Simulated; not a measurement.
# Se: stress in a strained cell, part 2 of 2

Se is deformed so: zz strain of -2 %. What stress and forces result, by LAPW, PAW and all-electron datasets made for the crystal?

DFT PBEsol; a database cell (COD). «Crystal datasets» are all-electron PAW datasets made for this crystal.

### Step 4. Frozen-core PAW

File input.yaml:

```yaml
crystal:
  lattice:
    - [5.6809998619, 3.2799267995, 1.4468034]
    - [-5.6809998619, 3.2799267995, 1.4468034]
    - [0.0, -6.5598535991, 1.4468034]
  atoms:
    - { symbol: Se, position: [0.28066, 0.16251, 0.91818] }
    - { symbol: Se, position: [0.91818, 0.28066, 0.16251] }
    - { symbol: Se, position: [0.16251, 0.91818, 0.28066] }
    - { symbol: Se, position: [0.71934, 0.83749, 0.08182] }
    - { symbol: Se, position: [0.08182, 0.71934, 0.83749] }
    - { symbol: Se, position: [0.83749, 0.08182, 0.71934] }
kpoints:
  mp_grid: { grid: [6, 6, 6] }
scf:
  occupations: { method: fermi_dirac, width: 0.01 }
hamiltonian:
  xc: pbesol
  pseudopotentials: { kind: paw }
output:
  forces: true
  stress: true
  eigenvalues: true
  efg: { contact_densities: true }
  write_density: true
  write_potential: true
  elf: true
  volumetric_format: npy
```

Run with:

```
$ dft run input.yaml --threads 2 --pin off --max-ram 8192MiB --backend cpu --events-out ev --progress --plain --runs-dir out
```

The program printed:

```text
Engine: dft
Pseudopotentials: kind: paw
Pseudopotential: Se, paw, valence charge 16, recommended cutoff 420 eV (normal)
Functional definition: PBEsol
  exchange = pbesol_x
  correlation = pbesol_c
Crystal: 6 atoms, lattice volume = 161.752 Å³
Basis set: ecut = 420 eV, 3155 PW (Γ), exchange–correlation on 90×90×90 points (8 copies of the dense FFT grid, shifted against one another)
Bands: 58, of which v1, the nominal top of the filled ones, is band 48 counted from 1 (47 counted from 0)
Symmetry: 6 space group operations
Space group: R-3 (ITA 148), of the structure as read, at distance tolerance 5.4e-5 Å
k-points: 40 of 216
Non-local potential: Se, projectors of the file, l = 0: 2, l = 1: 2, l = 2: 3, l = 3: 1
PAW form: soft (Blöchl's): semilocal exchange-correlation on the pseudo side does not see the compensation charge
PAW frozen core: Se, regenerated for the run's functional, and the local potential with it (the file was generated under x = pbe(κ = 0.804, μ = 0.2195149727645171), c = pbe(β = 0.06672455060314922))
PAW one-centre angular grid: Se, 590 points (default); XC on 64 Gauss nodes
Initial density: superposition of atomic densities (neutral atoms: chi_scale 0, normalization atom), corrected by the library's trained network
Initial wavefunctions: pseudopotential atomic-orbital guess
Functional: x = pbesol(κ = 0.804, μ = 0.12345679012345678), c = pbesol(β = 0.046)
SCF iter   1: F=—  HF=-32544.838344 eV  |F-HF|=—  |Δ(HF+E_count)|=         —  Δρ=2.70e-3  dr2=1.14e-2  ethr=1.77e-3  ⟨swp⟩=6.1  Hψ=8579  notcnv=0
preconditioner: auto → Resta (q_TF=auto, 2.501 Å⁻¹)  ε∞=3.8  [insulator: Δε(μ)=1.030 eV  Ē_g=10.518 eV  σ=0.010 eV  W_gap=1.00  n_scr=42 (ndim 8)  ℏωp=17.5 eV  f_vac=0.079  D(μ)=0.00/eV (n_scr^D=0)  ε∞_Penn≈3.8]
SCF iter   2: F=—  HF=-32544.836485 eV  |F-HF|=—  |Δ(HF+E_count)|=   1.86e-3  Δρ=1.52e-3  dr2=3.29e-3  ethr=1.19e-5  ⟨swp⟩=3.0  Hψ=4839  notcnv=0  defer=160
SCF iter   3: F=—  HF=-32544.837274 eV  |F-HF|=—  |Δ(HF+E_count)|=   7.89e-4  Δρ=3.70e-4  dr2=2.95e-4  ethr=3.43e-6  ⟨swp⟩=2.0  Hψ=2920  notcnv=0  defer=160
SCF iter   4: F=—  HF=-32544.837453 eV  |F-HF|=—  |Δ(HF+E_count)|=   1.79e-4  Δρ=1.02e-4  dr2=2.17e-5  ethr=3.07e-7  ⟨swp⟩=2.0  Hψ=2888  notcnv=0  defer=160
SCF iter   5: F=—  HF=-32544.837484 eV  |F-HF|=—  |Δ(HF+E_count)|=   3.10e-5  Δρ=2.00e-5  dr2=8.90e-7  ethr=2.26e-8  ⟨swp⟩=2.7  Hψ=3750  notcnv=0  defer=160
SCF iter   6: F=-32544.837485 eV  HF=-32544.837485 eV  |F-HF|=2.81e-8  |Δ(HF+E_count)|=   1.07e-6  Δρ=6.47e-6  dr2=9.10e-8  ethr=1.04e-10  ⟨swp⟩=12.8  Hψ=20661  notcnv=0
SCF 1 converged in 6 iterations: F = -32544.837485 eV  dr2 = 9.10e-8
SCF converged after 6 iterations
Free energy (F): -32544.837485 eV
Harris-Foulkes:  -32544.837485 eV  (|F-HF|=2.81e-8)
Internal energy: -32544.837485 eV  (E = F + TS)
E sigma→0 (E₀):  -32544.837485 eV
Fermi energy:    7.274500 eV
--- Per-component energies (eV) ---
  E_band       = -2460.291837
  E_kinetic    = 705.087208
  E_local      = -15577.649870  (includes V_loc(G=0)·N_el)
  E_nonlocal   = -3548.278273
  E_hartree    = 7622.919023
  E_xc         = -616.538953
  E_vxc        = -583.834756  (∫ρ·V_xc dr)
  E_paw        = -11211.174224  (= ΣΔE_a)
  E_vpaw       = 1298.555944  (= ΣTr[D̂ρ^β])
  E_aug_tail   = -0.003612  (compensation charges beyond the density's cutoff)
  E_ewald      = -9925.249486
  E_core_change = 6.050703  (= ΣΔE_core)
  E_smearing   = -0.000000  (= −TS)
  E_closure    = -0.000000  (closes the sum)
  Σ components = -32544.837485   (vs F -32544.837485, Δ=0.00e0)
--- Forces (eV/Å), atoms counted from 1 ---
  atom   1  Se     0.16882878     0.32803803     0.30452992
  atom   2  Se    -0.36850366    -0.01780900     0.30452992
  atom   3  Se     0.19967488    -0.31022903     0.30452992
  atom   4  Se    -0.16882878    -0.32803803    -0.30452992
  atom   5  Se     0.36850366     0.01780900    -0.30452992
  atom   6  Se    -0.19967488     0.31022903    -0.30452992
  max |Σ_I F_I| component: 5.55e-17 eV/Å
--- Stress (GPa, compression-positive) ---
        0.720854       0.000000      -0.000000
       -0.000000       0.720854      -0.000000
       -0.000000      -0.000000       0.927074
  P = ⅓ Tr σ = 0.7896 GPa (7.896 kbar)
--- PAW observables at the nuclei: V_zz in 10²¹ V/m², potentials from the cell's mean, atoms counted from 1 ---
  atom   1  Se V_zz =   -55.955277   η = 0.2890   by run symmetry: allowed
            electrostatic potential = -4707.534572 V   contact ρ = 262417.140272 e/Å³
  atom   2  Se V_zz =   -55.955277   η = 0.2890   by run symmetry: allowed
            electrostatic potential = -4707.534572 V   contact ρ = 262417.140272 e/Å³
  atom   3  Se V_zz =   -55.955277   η = 0.2890   by run symmetry: allowed
            electrostatic potential = -4707.534572 V   contact ρ = 262417.140273 e/Å³
  atom   4  Se V_zz =   -55.955277   η = 0.2890   by run symmetry: allowed
            electrostatic potential = -4707.534572 V   contact ρ = 262417.140272 e/Å³
  atom   5  Se V_zz =   -55.955277   η = 0.2890   by run symmetry: allowed
            electrostatic potential = -4707.534572 V   contact ρ = 262417.140272 e/Å³
  atom   6  Se V_zz =   -55.955277   η = 0.2890   by run symmetry: allowed
            electrostatic potential = -4707.534572 V   contact ρ = 262417.140273 e/Å³
--- Band table (eV; the first three rows and the last of 40) ---
  k-point 0: bands = ["-41.4970", "-41.4727", "-41.4727", "-41.4421", "-41.4407", "-41.4407", "-41.4212", "-41.4212", "-41.4173", "-41.4025", "-41.4025", "-41.3710", "-41.2359", "-41.2334", "-41.2334", "-41.2300", "-41.2300", "-41.2294", "-41.1889", "-41.1873", "-41.1873", "-41.1842", "-41.1842", "-41.1826", "-41.1572", "-41.1433", "-41.1433", "-41.1247", "-41.1247", "-41.1172", "-9.2200", "-7.4618", "-7.4618", "-5.2063", "-5.2063", "-3.4589", "0.9408", "1.6352", "2.2988", "2.2988", "3.9981", "3.9981", "4.5374", "5.3968", "5.8424", "5.8424", "5.9967", "5.9967", "8.3752", "8.3752", "9.2338", "9.4798", "9.4798", "9.7072", "12.8307", "13.0969", "13.0969", "13.5244"]
  k-point 1: bands = ["-41.4971", "-41.4726", "-41.4725", "-41.4421", "-41.4407", "-41.4407", "-41.4212", "-41.4212", "-41.4173", "-41.4027", "-41.4026", "-41.3709", "-41.2359", "-41.2335", "-41.2334", "-41.2300", "-41.2300", "-41.2293", "-41.1889", "-41.1873", "-41.1873", "-41.1842", "-41.1842", "-41.1827", "-41.1572", "-41.1434", "-41.1433", "-41.1247", "-41.1246", "-41.1173", "-9.1396", "-7.5100", "-7.4660", "-5.2067", "-5.1110", "-3.4905", "1.0604", "1.5640", "1.9991", "2.1507", "3.6276", "3.9829", "4.0754", "5.5525", "5.6594", "5.9477", "6.2033", "6.2983", "8.1221", "8.3359", "8.9579", "9.5712", "9.6827", "10.0516", "12.6924", "13.0741", "13.3839", "13.5468"]
  k-point 2: bands = ["-41.4973", "-41.4725", "-41.4721", "-41.4422", "-41.4408", "-41.4406", "-41.4213", "-41.4212", "-41.4172", "-41.4030", "-41.4026", "-41.3707", "-41.2359", "-41.2336", "-41.2334", "-41.2300", "-41.2300", "-41.2293", "-41.1889", "-41.1874", "-41.1873", "-41.1842", "-41.1841", "-41.1827", "-41.1572", "-41.1436", "-41.1431", "-41.1248", "-41.1243", "-41.1176", "-8.9572", "-7.6180", "-7.4753", "-5.2056", "-4.9135", "-3.5990", "1.1344", "1.4086", "1.9574", "2.0623", "2.8138", "3.6310", "3.7831", "5.1816", "5.6562", "5.8539", "6.2914", "6.3015", "8.3390", "8.4555", "8.7852", "9.6902", "9.8020", "10.2763", "13.0625", "13.2850", "13.7866", "14.1733"]
  k-point 39: bands = ["-41.4971", "-41.4724", "-41.4724", "-41.4420", "-41.4409", "-41.4409", "-41.4212", "-41.4212", "-41.4172", "-41.4025", "-41.4025", "-41.3712", "-41.2357", "-41.2336", "-41.2336", "-41.2300", "-41.2300", "-41.2292", "-41.1890", "-41.1872", "-41.1872", "-41.1841", "-41.1841", "-41.1827", "-41.1579", "-41.1428", "-41.1428", "-41.1245", "-41.1245", "-41.1182", "-8.6917", "-7.6859", "-7.6859", "-5.2454", "-5.2454", "-2.9113", "1.2253", "1.6386", "1.6386", "2.5724", "3.0349", "3.0349", "3.2007", "5.0906", "5.0906", "5.2982", "5.2982", "6.7660", "8.0514", "8.0514", "8.4898", "10.2284", "10.9935", "10.9935", "13.4457", "13.4457", "14.1200", "15.3894"]
```

Run time: 13 s. Hardware: 2 threads of Arm Neoverse V2, shared host; peak memory 0.63 GiB.

Result: pressure 0.79 GPa; gap on the k mesh 1.03 eV; largest force 0.478 eV/Å; Vzz Se1 -56.0 (η = 0.29) (10²¹ V/m²).

The fields are shown in the conventional cell of this run's space group, carried over from its grid by interpolation.

Density in a lattice plane of the grid's cell (edges 11.36 and 11.36 Å, at 0.120 of the third edge), which holds Se.

Values in e/Å³, 12 rows by 12 columns:
```
0.30 1.23 0.27 0.03 0.03 0.04 0.09 0.06 0.20 5.36 1.44 0.15
7.82 6.02 0.11 0.03 0.04 0.08 0.11 0.04 0.11 0.27 0.39 0.37
0.73 0.21 0.04 0.04 0.02 0.04 0.04 0.03 0.03 0.18 0.34 0.25
0.05 0.06 0.11 0.04 0.01 0.02 0.04 0.03 0.05 0.10 0.07 0.06
0.04 0.09 0.08 0.02 0.04 0.08 0.04 0.15 0.51 0.17 0.11 0.07
0.09 0.04 0.04 0.04 0.11 0.09 0.09 2.50 3.59 0.19 0.14 0.18
0.14 0.03 0.03 0.04 0.06 0.04 0.18 0.84 0.25 0.09 0.90 2.38
0.05 0.03 0.11 0.19 0.05 0.07 0.14 0.09 0.04 0.25 3.18 0.53
0.19 0.28 6.20 0.72 0.07 0.11 0.19 0.24 0.09 0.18 0.17 0.10
0.39 1.22 9.10 0.26 0.07 0.17 3.59 0.84 0.14 0.11 0.07 0.34
0.14 0.30 0.37 0.34 0.10 0.51 2.50 0.18 0.07 0.07 0.26 0.36
0.04 0.14 0.39 0.19 0.05 0.14 0.09 0.04 0.05 0.73 7.82 0.30
```
Columns run along the first of these edges and rows up along the second, over one cell in 12 and 12 even steps from the bottom left corner. Atoms in the plane (fractional): Se at (0.16, 0.20), Se at (0.80, 0.96), Se at (0.04, 0.84).

ELF in the same plane.

Values, 12 rows by 12 columns:
```
0.59 0.71 0.41 0.04 0.03 0.04 0.45 0.14 0.70 0.65 0.70 0.21
0.47 0.65 0.34 0.05 0.06 0.32 0.55 0.04 0.34 0.42 0.57 0.52
0.79 0.69 0.04 0.04 0.03 0.13 0.05 0.05 0.04 0.69 0.75 0.38
0.10 0.15 0.55 0.13 0.01 0.02 0.06 0.03 0.07 0.19 0.10 0.08
0.03 0.45 0.32 0.03 0.14 0.32 0.04 0.59 0.74 0.29 0.41 0.29
0.19 0.04 0.06 0.05 0.55 0.45 0.19 0.76 0.75 0.36 0.28 0.36
0.61 0.03 0.05 0.04 0.14 0.03 0.36 0.81 0.69 0.13 0.80 0.76
0.07 0.04 0.36 0.71 0.09 0.29 0.28 0.13 0.02 0.69 0.76 0.73
0.69 0.42 0.64 0.79 0.08 0.41 0.36 0.69 0.12 0.35 0.29 0.21
0.57 0.71 0.47 0.39 0.09 0.29 0.75 0.80 0.29 0.40 0.10 0.76
0.20 0.59 0.53 0.76 0.20 0.74 0.76 0.36 0.29 0.09 0.38 0.52
0.02 0.20 0.57 0.69 0.07 0.61 0.19 0.03 0.10 0.79 0.47 0.59
```
Columns run along the first of these edges and rows up along the second, over one cell in 12 and 12 even steps from the bottom left corner. Atoms in the plane (fractional): Se at (0.16, 0.20), Se at (0.80, 0.96), Se at (0.04, 0.84).

Both are smooth fields of the valence electrons: close to the nuclei they are not physical.

Maxima of ELF outside the ion cores: 0.91 beside Se, off the lines to its neighbours, 0.9 Å from Se; 0.72 on the Se–Se line, 0.9 Å from Se.

### Step 5. All-electron PAW on datasets made for the crystal

input.yaml, as its differences from that of step 4:

```diff
@@ -18,3 +18,3 @@
   xc: pbesol
-  pseudopotentials: { kind: paw }
+  pseudopotentials: { kind: all_electron, datasets: crystal }
 output:
@@ -24,5 +24 @@
   efg: { contact_densities: true }
-  write_density: true
-  write_potential: true
-  elf: true
-  volumetric_format: npy
```

Run with:

```
$ dft run input.yaml --threads 2 --pin off --max-ram 8192MiB --backend cpu --events-out ev --progress --plain --runs-dir out
```

The program printed:

```text
hamiltonian.pseudopotentials.datasets: crystal makes datasets for this crystal and solves the spheres of its atoms anew in each pass: cutoff 200.0 eV, the density's 1000.0 eV; for an error of 0.50 meV an atom under PBE, 3.0 meV for the cell; an energy difference from a run of another recipe may be off by several times the error for the cell, under r2SCAN by more, where some 0.1 meV an atom stays at smaller errors; Se in spheres of 1.169 Å, 6 of its electrons in bands, 10 on its site; only band paths and densities of states list, in semicore columns, the levels of the semicore shells that are solved separately: 3d of Se
[... 2 set-up lines as earlier in the session ...]
Pseudopotential: Se, paw, valence charge 16, recommended cutoff 200 eV (normal), Koelling and Harmon's equation, gaussian nucleus
[... 3 set-up lines as earlier in the session ...]
Crystal: 6 atoms, lattice volume = 161.752 Å³
Basis set: ecut = 200 eV, 999 PW (Γ), exchange–correlation on 72×72×72 points (8 copies of the dense FFT grid, shifted against one another)
Bands: 24, of which v1, the nominal top of the filled ones, is band 18 counted from 1 (17 counted from 0)
[... 2 set-up lines as earlier in the session ...]
k-points: 40 of 216
Non-local potential: Se, projectors of the file, l = 0: 1, l = 1: 1
[... 1 set-up line as earlier in the session ...]
PAW one-centre angular grid: Se, 110 points (default); XC on its mesh's 1849 points in the sphere
Initial density: superposition of atomic densities (neutral atoms: chi_scale 0, normalization atom)
[... 2 set-up lines as earlier in the session ...]
iter 1 solved again at ethr=2.49e-3 eV; its pass at ethr=1.00e-1 eV (dr2=8.98e-1 eV) is discarded
SCF iter   1: F=—  HF=-396484.745032 eV  |F-HF|=—  |Δ(HF+E_count)|=         —  Δρ=2.91e-2  dr2=9.07e-1  ethr=2.49e-3  ⟨swp⟩=3.4  Hψ=5414  notcnv=0
preconditioner: auto → Resta (q_TF=auto, 2.124 Å⁻¹)  ε∞=4.9  [insulator: Δε(μ)=1.218 eV  Ē_g=8.903 eV  σ=0.010 eV  W_gap=1.00  n_scr=24 (ndim 8)  ℏωp=17.5 eV  f_vac=0.000  D(μ)=0.00/eV (n_scr^D=0)  ε∞_Penn≈4.9]
SCF iter   2: F=—  HF=-396484.541835 eV  |F-HF|=—  |Δ(HF+E_count)|=   2.03e-1  Δρ=1.54e-2  dr2=2.71e-1  ethr=2.49e-3  ⟨swp⟩=2.0  Hψ=1920  notcnv=0
iter 3 solved again at ethr=1.09e-5 eV; its pass at ethr=7.54e-4 eV (dr2=3.92e-3 eV) is discarded
SCF iter   3: F=—  HF=-396484.475751 eV  |F-HF|=—  |Δ(HF+E_count)|=   6.61e-2  Δρ=1.64e-3  dr2=4.19e-3  ethr=1.09e-5  ⟨swp⟩=4.0  Hψ=5385  notcnv=0
SCF iter   4: F=—  HF=-396484.476264 eV  |F-HF|=—  |Δ(HF+E_count)|=   5.13e-4  Δρ=7.25e-4  dr2=9.83e-4  ethr=1.09e-5  ⟨swp⟩=2.0  Hψ=1853  notcnv=0
SCF iter   5: F=—  HF=-396484.476560 eV  |F-HF|=—  |Δ(HF+E_count)|=   2.95e-4  Δρ=1.70e-4  dr2=6.96e-5  ethr=2.73e-6  ⟨swp⟩=2.0  Hψ=1747  notcnv=0
SCF iter   6: F=—  HF=-396484.476587 eV  |F-HF|=—  |Δ(HF+E_count)|=   2.72e-5  Δρ=5.06e-5  dr2=7.55e-6  ethr=1.93e-7  ⟨swp⟩=2.3  Hψ=1698  notcnv=0
SCF iter   7: F=—  HF=-396484.476592 eV  |F-HF|=—  |Δ(HF+E_count)|=   4.94e-6  Δρ=8.72e-6  dr2=3.66e-7  ethr=2.10e-8  ⟨swp⟩=3.0  Hψ=1755  notcnv=0
SCF iter   8: F=-396484.476592 eV  HF=-396484.476592 eV  |F-HF|=2.68e-8  |Δ(HF+E_count)|=   1.43e-7  Δρ=3.18e-6  dr2=3.19e-8  ethr=1.02e-9  ⟨swp⟩=3.0  Hψ=2120  notcnv=0
SCF 1 converged in 8 iterations: F = -396484.476582 eV  dr2 = 3.19e-8
  Residual-converged pass: ⟨swp⟩=3.5  Hψ=2357  notcnv=0  max |occ|·‖R‖ = 6.6e-6 eV (tolerance 6.7e-6 eV)  dr2=3.18e-8  dr2_onsite=4.27e-9  max |Δocc| = 0.0e0
SCF converged after 8 iterations
Free energy (F): -396484.476582 eV
Harris-Foulkes:  -396484.476582 eV  (|F-HF|=2.68e-8)
Internal energy: -396484.476582 eV  (E = F + TS)
E sigma→0 (E₀):  -396484.476582 eV
Past the cutoff: the bands carry plane waves up to 1.75 times it, of which those up to 1.5 times it add -0.001458 eV an atom, each by itself; the spheres take 0.000053 eV an atom off the energy for waves past 1.75 times it
By the cutoff:   a pressure is off by up to 0.005 GPa (1.2 times the spheres' own share and the shells' term, over an atom's volume, and 0.004 GPa: a bound that held against runs at twice the plane waves)
Past the cutoffs: a stress includes 0.0007 GPa for waves and charges beyond them, in addition to the slope of what the spheres take
In the spheres:  the bands' charges fall short by 1.4e-7 e at most (sound up to 1e-3), those of shells solved beside the bands by 4.0e-8 e (sound up to 5e-4)
Fermi energy:    7.814142 eV
--- Per-component energies (eV) ---
  The terms above E_closure are by the made datasets' own strengths, without shells solved beside the bands.
--- Forces (eV/Å), atoms counted from 1 ---
  atom   1  Se     0.16763085     0.32592137     0.30113329
  atom   2  Se    -0.36607162    -0.01778811     0.30113329
  atom   3  Se     0.19844076    -0.30813327     0.30113329
  atom   4  Se    -0.16763085    -0.32592137    -0.30113329
  atom   5  Se     0.36607162     0.01778811    -0.30113329
  atom   6  Se    -0.19844076     0.30813327    -0.30113329
  max |Σ_I F_I| component: 8.33e-17 eV/Å
--- Stress (GPa, compression-positive) ---
        0.715489      -0.000000      -0.000000
        0.000000       0.715489      -0.000000
       -0.000000      -0.000000       0.919046
  P = ⅓ Tr σ = 0.7833 GPa (7.833 kbar)
  It holds what live shells' own plane waves past their cutoff add
--- PAW observables at the nuclei: V_zz in 10²¹ V/m², potentials from the cell's mean, atoms counted from 1 ---
  atom   1  Se V_zz =   -56.424491   η = 0.2900   by run symmetry: allowed
            electrostatic potential = -4705.889058 V   contact ρ = 262485.084387 e/Å³
  atom   2  Se V_zz =   -56.424491   η = 0.2900   by run symmetry: allowed
            electrostatic potential = -4705.889059 V   contact ρ = 262485.084400 e/Å³
  atom   3  Se V_zz =   -56.424491   η = 0.2900   by run symmetry: allowed
            electrostatic potential = -4705.889059 V   contact ρ = 262485.084401 e/Å³
  atom   4  Se V_zz =   -56.424491   η = 0.2900   by run symmetry: allowed
            electrostatic potential = -4705.889058 V   contact ρ = 262485.084387 e/Å³
  atom   5  Se V_zz =   -56.424491   η = 0.2900   by run symmetry: allowed
            electrostatic potential = -4705.889059 V   contact ρ = 262485.084400 e/Å³
  atom   6  Se V_zz =   -56.424491   η = 0.2900   by run symmetry: allowed
            electrostatic potential = -4705.889059 V   contact ρ = 262485.084401 e/Å³
--- Band table (eV; the first three rows and the last of 40) ---
  k-point 0: bands = ["-8.6772", "-6.9192", "-6.9192", "-4.6662", "-4.6662", "-2.9221", "1.4807", "2.1786", "2.8384", "2.8384", "4.5364", "4.5364", "5.0742", "5.9327", "6.3800", "6.3800", "6.5322", "6.5322", "8.9190", "8.9190", "9.7803"]
  k-point 1: bands = ["-8.5967", "-6.9675", "-6.9233", "-4.6667", "-4.5708", "-2.9537", "1.6003", "2.1069", "2.5388", "2.6900", "4.1661", "4.5213", "4.6125", "6.0896", "6.1969", "6.4832", "6.7393", "6.8343", "8.6666", "8.8793", "9.5018"]
  k-point 2: bands = ["-8.4140", "-7.0755", "-6.9327", "-4.6658", "-4.3732", "-3.0622", "1.6741", "1.9513", "2.4972", "2.6018", "3.3526", "4.1683", "4.3217", "5.7188", "6.1940", "6.3903", "6.8275", "6.8370", "8.8824", "8.9989", "9.3286"]
  k-point 39: bands = ["-8.1481", "-7.1433", "-7.1433", "-4.7060", "-4.7060", "-2.3743", "1.7682", "2.1795", "2.1795", "3.1108", "3.5736", "3.5736", "3.7391", "5.6273", "5.6273", "5.8354", "5.8354", "7.3010", "8.5944", "8.5944", "9.0305"]
```

It took 11 s on 2 threads of Arm Neoverse V2, shared host; peak memory 0.67 GiB.

Read from it: pressure 0.78 GPa; gap on the k mesh 1.04 eV; largest force 0.474 eV/Å; Vzz Se1 -56.4 (η = 0.29) (10²¹ V/m²).

### Step 6. Side by side

Stress (GPa, compression positive):

```
          method    xx    yy    zz    yz    xz    xy
            LAPW  0.72  0.72  0.92  0.00  0.00  0.00
             PAW  0.72  0.72  0.93  0.00  0.00  0.00
crystal datasets  0.72  0.72  0.92  0.00  0.00  0.00
```

Forces (eV/Å):

```
atom  LAPW x  LAPW y  LAPW z   PAW x   PAW y   PAW z  crystal datasets x  crystal datasets y  crystal datasets z
 Se1   0.168   0.326   0.301   0.169   0.328   0.305               0.168               0.326               0.301
 Se2  -0.366  -0.018   0.301  -0.369  -0.018   0.305              -0.366              -0.018               0.301
 Se3   0.198  -0.308   0.301   0.200  -0.310   0.305               0.198              -0.308               0.301
 Se4  -0.168  -0.326  -0.301  -0.169  -0.328  -0.305              -0.168              -0.326              -0.301
 Se5   0.366   0.018  -0.301   0.369   0.018  -0.305               0.366               0.018              -0.301
 Se6  -0.198   0.308  -0.301  -0.200   0.310  -0.305              -0.198               0.308              -0.301
```

| method | pressure (GPa) | gap on the k mesh (eV) | largest force (eV/Å) | Vzz Se1 (10²¹ V/m²) | SCF cycles, all passes |
| --- | --- | --- | --- | --- | --- |
| LAPW | 0.79 | 1.04 | 0.474 | – | 9 |
| PAW | 0.79 | 1.03 | 0.478 | -55.96 | 6 |
| crystal datasets | 0.78 | 1.04 | 0.474 | -56.42 | 8 |

### Step 7. What came out

This closing draws on all 2 parts.

| quantity | value |
| --- | --- |
| pressure | LAPW 0.79, PAW 0.79, crystal datasets 0.78 GPa |
| largest shear or deviatoric stress (LAPW) | 0.14 GPa |

What this shows: The largest part of the stress beyond the pressure is 0.14 GPa in size, in the zz component; the atoms are carried along and not relaxed. No run of the undeformed cell stands beside it, so the pressure holds what the given cell had before the change. PAW: stress within 0.01 GPa of LAPW, forces within 4 meV/Å. Crystal datasets: stress within 0.01 GPa of LAPW, forces within 1 meV/Å.
